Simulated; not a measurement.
**Ionisation energy and size from Sc to Zn**

Aim: how ionisation energy and size change along these elements, and how far this level of theory lands from NIST. Each species and its ion are run in their NIST ground configurations.

Program: a radial shooting solver on a logarithmic mesh, Libxc functionals. Level of theory: scalar-relativistic Kohn-Sham, PBE, spin-polarised, spherical densities, finite nucleus; open shells are filled with parallel spins first. These are calculated values, not measurements, unless marked.

## 1. The atom as given

| Quantity | Value |
| --- | --- |
| species | Sc, Ti, V, Cr, Mn, Fe, Co, Ni, Cu, Zn |
| runs | 20, each species and its next ion |

## 2. Sc, [Ar] 3d1 4s2

Settings of this run:

```text
Z 21
configuration [Ar] 3d1 4s2
relativity scalar-relativistic
functional pbe,pbe
spin polarised
nucleus finite rms 3.5459 fm
c 137.035999084
```

## 3. Sc⁺, [Ar] 3d1 4s1

Settings, as their differences from step 2:

```diff
@@ -1,3 +1,3 @@
 Z 21
-configuration [Ar] 3d1 4s2
+configuration [Ar] 3d1 4s1
 relativity scalar-relativistic
```

## 4. Ti, [Ar] 3d2 4s2

Settings of this run:

```text
Z 22
configuration [Ar] 3d2 4s2
relativity scalar-relativistic
functional pbe,pbe
spin polarised
nucleus finite rms 3.5921 fm
c 137.035999084
```

## 5. Ti⁺, [Ar] 3d2 4s1

Settings, as their differences from step 4:

```diff
@@ -1,3 +1,3 @@
 Z 22
-configuration [Ar] 3d2 4s2
+configuration [Ar] 3d2 4s1
 relativity scalar-relativistic
```

## 6. V, [Ar] 3d3 4s2

Settings of this run:

```text
Z 23
configuration [Ar] 3d3 4s2
relativity scalar-relativistic
functional pbe,pbe
spin polarised
nucleus finite rms 3.6002 fm
c 137.035999084
```

## 7. V⁺, [Ar] 3d4

Settings, as their differences from step 6:

```diff
@@ -1,3 +1,3 @@
 Z 23
-configuration [Ar] 3d3 4s2
+configuration [Ar] 3d4
 relativity scalar-relativistic
```

## 8. Cr, [Ar] 3d5 4s1

Settings of this run:

```text
Z 24
configuration [Ar] 3d5 4s1
relativity scalar-relativistic
functional pbe,pbe
spin polarised
nucleus finite rms 3.6452 fm
c 137.035999084
```

## 9. Cr⁺, [Ar] 3d5

Settings, as their differences from step 8:

```diff
@@ -1,3 +1,3 @@
 Z 24
-configuration [Ar] 3d5 4s1
+configuration [Ar] 3d5
 relativity scalar-relativistic
```

## 10. Mn, [Ar] 3d5 4s2

Settings of this run:

```text
Z 25
configuration [Ar] 3d5 4s2
relativity scalar-relativistic
functional pbe,pbe
spin polarised
nucleus finite rms 3.7057 fm
c 137.035999084
```

## 11. Mn⁺, [Ar] 3d5 4s1

Settings, as their differences from step 10:

```diff
@@ -1,3 +1,3 @@
 Z 25
-configuration [Ar] 3d5 4s2
+configuration [Ar] 3d5 4s1
 relativity scalar-relativistic
```

## 12. Fe, [Ar] 3d6 4s2

Settings of this run:

```text
Z 26
configuration [Ar] 3d6 4s2
relativity scalar-relativistic
functional pbe,pbe
spin polarised
nucleus finite rms 3.7377 fm
c 137.035999084
```

## 13. Fe⁺, [Ar] 3d6 4s1

Settings, as their differences from step 12:

```diff
@@ -1,3 +1,3 @@
 Z 26
-configuration [Ar] 3d6 4s2
+configuration [Ar] 3d6 4s1
 relativity scalar-relativistic
```

## 14. Co, [Ar] 3d7 4s2

Settings of this run:

```text
Z 27
configuration [Ar] 3d7 4s2
relativity scalar-relativistic
functional pbe,pbe
spin polarised
nucleus finite rms 3.7875 fm
c 137.035999084
```

## 15. Co⁺, [Ar] 3d8

Settings, as their differences from step 14:

```diff
@@ -1,3 +1,3 @@
 Z 27
-configuration [Ar] 3d7 4s2
+configuration [Ar] 3d8
 relativity scalar-relativistic
```

## 16. Ni, [Ar] 3d8 4s2

Settings of this run:

```text
Z 28
configuration [Ar] 3d8 4s2
relativity scalar-relativistic
functional pbe,pbe
spin polarised
nucleus finite rms 3.7757 fm
c 137.035999084
```

## 17. Ni⁺, [Ar] 3d9

Settings, as their differences from step 16:

```diff
@@ -1,3 +1,3 @@
 Z 28
-configuration [Ar] 3d8 4s2
+configuration [Ar] 3d9
 relativity scalar-relativistic
```

## 18. Cu, [Ar] 3d10 4s1

Settings of this run:

```text
Z 29
configuration [Ar] 3d10 4s1
relativity scalar-relativistic
functional pbe,pbe
spin polarised
nucleus finite rms 3.8823 fm
c 137.035999084
```

## 19. Cu⁺, [Ar] 3d10

Settings, as their differences from step 18:

```diff
@@ -1,3 +1,3 @@
 Z 29
-configuration [Ar] 3d10 4s1
+configuration [Ar] 3d10
 relativity scalar-relativistic
```

## 20. Zn, [Ar] 3d10 4s2

Settings of this run:

```text
Z 30
configuration [Ar] 3d10 4s2
relativity scalar-relativistic
functional pbe,pbe
spin polarised
nucleus finite rms 3.9283 fm
c 137.035999084
```

## 21. Zn⁺, [Ar] 3d10 4s1

Settings, as their differences from step 20:

```diff
@@ -1,3 +1,3 @@
 Z 30
-configuration [Ar] 3d10 4s2
+configuration [Ar] 3d10 4s1
 relativity scalar-relativistic
```

**Question.** What will these runs give? Wanted: for each run, species; configuration; Δ-SCF; NIST; −ε(HOMO); its level; widest level; its <r>.

The runs gave:

```
species  configuration  Δ-SCF (eV)     NIST (eV)  −ε(HOMO) (eV)  its level  widest level  its <r> (bohr)
     Sc   [Ar] 3d1 4s2       6.461  6.561 (exp.)          3.512         3d            4s            3.77
     Ti   [Ar] 3d2 4s2       6.705  6.828 (exp.)          4.174         4s            4s            3.61
      V   [Ar] 3d3 4s2       5.966  6.746 (exp.)          4.283         4s            4s            3.48
     Cr   [Ar] 3d5 4s1       7.396  6.767 (exp.)          3.723         3d            4s            3.32
     Mn   [Ar] 3d5 4s2       7.236  7.434 (exp.)          4.464         4s            4s            3.28
     Fe   [Ar] 3d6 4s2       7.836  7.902 (exp.)          4.851         4s            4s            3.11
     Co   [Ar] 3d7 4s2       7.733  7.881 (exp.)          5.175         4s            4s            2.97
     Ni   [Ar] 3d8 4s2       7.076  7.640 (exp.)          5.462         4s            4s            2.85
     Cu  [Ar] 3d10 4s1       8.382  7.726 (exp.)          4.894         3d            4s            2.91
     Zn  [Ar] 3d10 4s2       9.596  9.394 (exp.)          5.979         4s            4s            2.65
```

**Reading.** Reference values: NIST Atomic Spectra Database, measured. By these runs, which need not match the measured order, Zn holds its electron most tightly (9.596 eV) and V least (5.966 eV); the widest outer orbital is the 4s of Sc. The Δ-SCF values miss the measured or semi-empirical entries by -0.8 % in the signed mean; the largest miss is -11.6 % (V). For Sc, Cr, Cu the highest level isn't the widest one, so −ε(HOMO) and <r> belong to different orbitals, and Δ-SCF follows the ion's typed configuration. Open shells are spherical and high-spin; term and fine-structure splittings are not resolved.

**Sources of the measured values.**

NIST Atomic Spectra Database reports: ionisation energy of Sc 6.56149 eV; ionisation energy of Ti 6.82812 eV; ionisation energy of V 6.74619 eV; ionisation energy of Cr 6.76651 eV; ionisation energy of Mn 7.43404 eV; ionisation energy of Fe 7.90247 eV; ionisation energy of Co 7.88101 eV; ionisation energy of Ni 7.63988 eV.

Cost: 20 timed runs behind this took 0.19 to 0.28 s of wall time each (median 0.22 s), on one thread (processor not recorded).
